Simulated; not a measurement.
# C₂H₄FGaO: one molecule under many settings

How do the results and run time of C₂H₄FGaO respond when the settings are drawn wide?

The runs use an electronic-structure code, Gaussian basis; the settings change from run to run.

## Step 1: The geometry

The structure was relaxed beforehand with PBE0-D4 in a triple-zeta def2 set.

9 atoms, charge 0, spin multiplicity 1.

Atoms are counted from 1 here; the program's logs count them from 0.

Bond lengths: O1–C2 1.346 Å, O1–H6 0.964 Å, C2–C4 1.338 Å, C2–H7 1.084 Å, Ga3–H8 1.706 Å, C4–F5 1.333 Å, C4–H9 1.082 Å. Angles: C2–O1–H6 108.1°, O1–C2–C4 122.2°, O1–C2–H7 119.2°, C4–C2–H7 118.5°, C2–C4–F5 122.0°, C2–C4–H9 123.1°, F5–C4–H9 114.5°.

## Step 2: wB97M-V/x2c-TZVPPall

Options: charge -1, multiplicity 2, high accuracy.

The input, in.yaml:

```yaml
crystal:
  periodic: [false, false, false]
  atoms:
    - {symbol: O, position_ang: [-0.846272, 1.175786, 0.496742]}
    - {symbol: C, position_ang: [0.309052, 0.544627, 0.215099]}
    - {symbol: Ga, position_ang: [-0.625854, -2.112428, -0.133696]}
    - {symbol: C, position_ang: [0.663894, 0.229845, -1.035755]}
    - {symbol: F, position_ang: [-0.105783, 0.525484, -2.083040]}
    - {symbol: H, position_ang: [-1.142462, 0.883903, 1.366476]}
    - {symbol: H, position_ang: [1.003906, 0.329408, 1.018866]}
    - {symbol: H, position_ang: [-0.804675, -1.455604, 1.430119]}
    - {symbol: H, position_ang: [1.636894, -0.167321, -1.291813]}
basis:
  gaussian: {orbitals: x2c-TZVPPall}
total_charge: -1
magnetization: {spin_polarized: true, initial_magnetization: 1}
hamiltonian: {xc: {name: wB97M-V}}
accuracy: high
output: {forces: true}
```

Run with:

```sh
$ dft run in.yaml --threads 4 --pin off --events-out ev --progress --plain --max-ram 10444MiB
```

The log of the run, shortened:

```text
Functional definition: wB97M-V
  name "wB97M-V"
  cite "Mardirossian & Head-Gordon, J. Chem. Phys. 144, 214110 (2016) doi:10.1063/1.4952647"
  cite "Becke, J. Chem. Phys. 107, 8554 (1997) doi:10.1063/1.475007"
  cite "Vydrov & Van Voorhis, J. Chem. Phys. 133, 244103 (2010) doi:10.1063/1.3521275"
  # Of w^i u^j: cxij and so on, Table III.
[...]
  gx(w, u) = 1 - cx + cx01*u + cx10*w
  gss(w, u) = css00 + css04*u^4 + css10*w + css20*w^2 + css43*w^4*u^3
  gos(w, u) = cos00 + cos10*w + (cos20 + cos21*u)*w^2 + (cos60 + cos61*u)*w^6
[...]
      + integral(e_c_pw_mod_opposite_spin*gos(b97_w_opposite, b97_u_opposite)) + vv10(b, c)
3965 factors; integrals over basis functions are off by at most 1.6e-8 eV
483 factors; integrals over basis functions are off by at most 2.0e-9 eV
[...]
mean field -59797.35458932 eV, -2197.5122490548 hartree, gradient 6.4e-8 eV, S^2 0.752675; 2 other end points of the search recorded, 0 dependent functions left out
[...]
reference -59797.35459347 eV, -2197.5122492072 hartree; 33, 32 occupied and 195, 196 virtual orbitals, 3965 factors
Total energy: -59797.35459347 eV, -2197.5122492072 hartree
Relativity: scalar
Atom 0 at    -0.846272     1.175786     0.496742 Å, force    -0.425126     0.693748     0.260628 eV/Å
Atom 1 at     0.309052     0.544627     0.215099 Å, force     0.700225    -0.259518    -0.464382 eV/Å
Atom 2 at    -0.625854    -2.112428    -0.133696 Å, force     0.014748    -0.503689    -0.113512 eV/Å
Atom 3 at     0.663894     0.229845    -1.035755 Å, force     0.360499     0.150405     0.905865 eV/Å
Atom 4 at    -0.105783     0.525484    -2.083040 Å, force    -0.341949     0.254413    -0.606665 eV/Å
Atom 5 at    -1.142462     0.883903     1.366476 Å, force    -0.005960    -0.336767    -0.236373 eV/Å
Atom 6 at     1.003906     0.329408     1.018866 Å, force    -0.129657    -0.089863    -0.098096 eV/Å
Atom 7 at    -0.804675    -1.455604     1.430119 Å, force     0.011072     0.182102     0.299685 eV/Å
Atom 8 at     1.636894    -0.167321    -1.291813 Å, force    -0.183853    -0.090831     0.052850 eV/Å
Dipole moment:     0.461188     0.961464     0.027470 e Å
```

It took 83 s on 4 threads of Intel Xeon 6975P-C, shared host; peak memory 2.9 GiB.

Largest force 0.986 eV/Å, ⟨S²⟩ 0.753.

## Step 3: B3LYP5/def2-TZVP

This run has atoms shaken by 0.08 Å.

The input, in.yaml:

```yaml
crystal:
  periodic: [false, false, false]
  atoms:
    - {symbol: O, position_ang: [-0.775229, 1.156243, 0.458191]}
    - {symbol: C, position_ang: [0.241965, 0.483974, 0.242856]}
    - {symbol: Ga, position_ang: [-0.608333, -2.078637, 0.013623]}
    - {symbol: C, position_ang: [0.672469, 0.313641, -1.026768]}
    - {symbol: F, position_ang: [-0.050407, 0.590362, -2.127250]}
    - {symbol: H, position_ang: [-1.196917, 0.899243, 1.546420]}
    - {symbol: H, position_ang: [1.012440, 0.332173, 1.096214]}
    - {symbol: H, position_ang: [-0.832362, -1.309525, 1.456323]}
    - {symbol: H, position_ang: [1.589015, -0.081732, -1.298573]}
basis:
  gaussian: {orbitals: def2-TZVP}
hamiltonian: {xc: {name: B3LYP5}}
```

Launched as before.

The log of the run, shortened:

```text
Functional definition: B3LYP5
  name "B3LYP5"
  cite "Stephens, Devlin, Chabalowski & Frisch, J. Phys. Chem. 98, 11623 (1994) doi:10.1021/j100096a001"
  cite "Becke, Phys. Rev. A 38, 3098 (1988) doi:10.1103/PhysRevA.38.3098"
  cite "Lee, Yang & Parr, Phys. Rev. B 37, 785 (1988) doi:10.1103/PhysRevB.37.785"
  cite "Vosko, Wilk & Nusair, Can. J. Phys. 58, 1200 (1980) doi:10.1139/p80-159"
[...]
1246 factors; their error is unknown
[...]
mean field -59275.50493509 eV, -2178.3346279841 hartree, gradient 4.1e-5 eV, S^2 0.000000; 0 other end points of the search recorded, 0 dependent functions left out
reference -59275.50517644 eV, -2178.3346368539 hartree; 32, 32 occupied and 164, 164 virtual orbitals, 1246 factors
Total energy: -59275.50517644 eV, -2178.3346368539 hartree
```

Run time: 1.5 s. Hardware: 4 threads of Intel Xeon 6975P-C, shared host.

## Step 4: revPBE0/6-31G

This run has charge +1, multiplicity 2, D3(BJ) dispersion, high accuracy.

The input, in.yaml:

```yaml
crystal:
  periodic: [false, false, false]
  atoms:
    - {symbol: O, position_ang: [-0.846272, 1.175786, 0.496742]}
    - {symbol: C, position_ang: [0.309052, 0.544627, 0.215099]}
    - {symbol: Ga, position_ang: [-0.625854, -2.112428, -0.133696]}
    - {symbol: C, position_ang: [0.663894, 0.229845, -1.035755]}
    - {symbol: F, position_ang: [-0.105783, 0.525484, -2.083040]}
    - {symbol: H, position_ang: [-1.142462, 0.883903, 1.366476]}
    - {symbol: H, position_ang: [1.003906, 0.329408, 1.018866]}
    - {symbol: H, position_ang: [-0.804675, -1.455604, 1.430119]}
    - {symbol: H, position_ang: [1.636894, -0.167321, -1.291813]}
basis:
  gaussian: {orbitals: 6-31G}
total_charge: 1
magnetization: {spin_polarized: true, initial_magnetization: 1}
hamiltonian: {xc: {name: revPBE0}, dispersion: d3bj}
accuracy: high
output: {forces: true}
```

Launched as before.

The log of the run, shortened:

```text
Functional definition: revPBE0
  name "revPBE0"
  cite "Zhang & Yang, Phys. Rev. Lett. 80, 890 (1998) doi:10.1103/PhysRevLett.80.890"
  cite "Adamo & Barone, J. Chem. Phys. 110, 6158 (1999) doi:10.1063/1.478522"
  cite "Perdew, Burke & Ernzerhof, Phys. Rev. Lett. 77, 3865 (1996) doi:10.1103/PhysRevLett.77.3865"
[...]
1601 factors; integrals over basis functions are off by at most 2.1e-8 eV
[...]
mean field -59252.55517835 eV, -2177.4912399800 hartree, gradient 3.5e-8 eV, S^2 0.760384; 2 other end points of the search recorded, 0 dependent functions left out
[...]
reference -59252.55518214 eV, -2177.4912401193 hartree; 32, 31 occupied and 41, 42 virtual orbitals, 1601 factors
Total energy: -59252.99914458 eV, -2177.5075554380 hartree
Atom 0 at    -0.846272     1.175786     0.496742 Å, force    -0.209479    -0.385882    -0.254227 eV/Å
Atom 1 at     0.309052     0.544627     0.215099 Å, force     0.434430    -0.027895     0.602699 eV/Å
Atom 2 at    -0.625854    -2.112428    -0.133696 Å, force     0.304239     0.981897     0.458191 eV/Å
Atom 3 at     0.663894     0.229845    -1.035755 Å, force     1.132624    -1.076645    -0.043140 eV/Å
Atom 4 at    -0.105783     0.525484    -2.083040 Å, force    -1.019024     0.427606    -1.384219 eV/Å
Atom 5 at    -1.142462     0.883903     1.366476 Å, force    -0.569893     0.562802     0.873084 eV/Å
Atom 6 at     1.003906     0.329408     1.018866 Å, force     0.058277    -0.014983     0.114452 eV/Å
Atom 7 at    -0.804675    -1.455604     1.430119 Å, force    -0.272213    -0.589558    -0.351416 eV/Å
Atom 8 at     1.636894    -0.167321    -1.291813 Å, force     0.141038     0.122660    -0.015424 eV/Å
Dipole moment:     0.246610    -0.814759     0.696645 e Å
```

It took 3.5 s on 4 threads of Intel Xeon 6975P-C, shared host.

Largest force 1.771 eV/Å, ⟨S²⟩ 0.760.

## Step 5: PBE-QIDH/def2-TZVPP

Set apart from the defaults: multiplicity 3.

Edit in.yaml of step 4 so:

```diff
@@ -13,7 +13,5 @@
 basis:
-  gaussian: {orbitals: 6-31G}
-total_charge: 1
-magnetization: {spin_polarized: true, initial_magnetization: 1}
-hamiltonian: {xc: {name: revPBE0}, dispersion: d3bj}
-accuracy: high
+  gaussian: {orbitals: def2-TZVPP}
+magnetization: {spin_polarized: true, initial_magnetization: 2}
+hamiltonian: {xc: {name: PBE-QIDH}}
 output: {forces: true}
```

Same command.

The log of the run, shortened:

```text
Functional definition: PBE-QIDH
  name "PBE-QIDH"
  cite "Brémond, Sancho-García, Pérez-Jiménez & Adamo, J. Chem. Phys. 141, 031101 (2014) doi:10.1063/1.4890314"
  cite "Perdew, Burke & Ernzerhof, Phys. Rev. Lett. 77, 3865 (1996) doi:10.1103/PhysRevLett.77.3865"
[...]
1436 factors; integrals over basis functions are off by at most 1.4e-3 eV
[...]
mean field -59245.12802199 eV, -2177.2182970179 hartree, gradient 3.7e-6 eV, S^2 2.014255; 4 other end points of the search recorded, 0 dependent functions left out
13 core orbitals not correlated: weight in the atoms' cores, before any rotation towards them, 1.000 or more for the frozen orbitals, at most 0.000 for the correlated occupied ones
reference -59245.12803436 eV, -2177.2182974727 hartree; 20, 18 occupied and 195, 197 virtual orbitals, 1436 factors
second order -30.70327889 eV of doubles, -0.00000000 eV of singles
[...]
Total energy: -59255.36246066 eV, -2177.5944057019 hartree
Atom 0 at    -0.846272     1.175786     0.496742 Å, force     0.312175    -0.300531     0.335113 eV/Å
Atom 1 at     0.309052     0.544627     0.215099 Å, force    -0.200909     0.099708    -0.229791 eV/Å
Atom 2 at    -0.625854    -2.112428    -0.133696 Å, force     0.130622     0.798221     1.174774 eV/Å
Atom 3 at     0.663894     0.229845    -1.035755 Å, force    -0.132763    -0.017996    -0.137146 eV/Å
Atom 4 at    -0.105783     0.525484    -2.083040 Å, force     0.196169    -0.014373     0.219754 eV/Å
Atom 5 at    -1.142462     0.883903     1.366476 Å, force     0.063432     0.187903    -0.347630 eV/Å
Atom 6 at     1.003906     0.329408     1.018866 Å, force    -0.141212    -0.073792    -0.145086 eV/Å
Atom 7 at    -0.804675    -1.455604     1.430119 Å, force    -0.047158    -0.732287    -0.945434 eV/Å
Atom 8 at     1.636894    -0.167321    -1.291813 Å, force    -0.180355     0.053146     0.075446 eV/Å
Dipole moment:     0.314539     0.091464     0.330307 e Å
```

Wall time 24 s (4 threads of Intel Xeon 6975P-C, shared host); peak memory 1.2 GiB.

Largest force 1.426 eV/Å, dipole 2.23 D, ⟨S²⟩ 2.014.

(Part 1 of 2 ends here.)
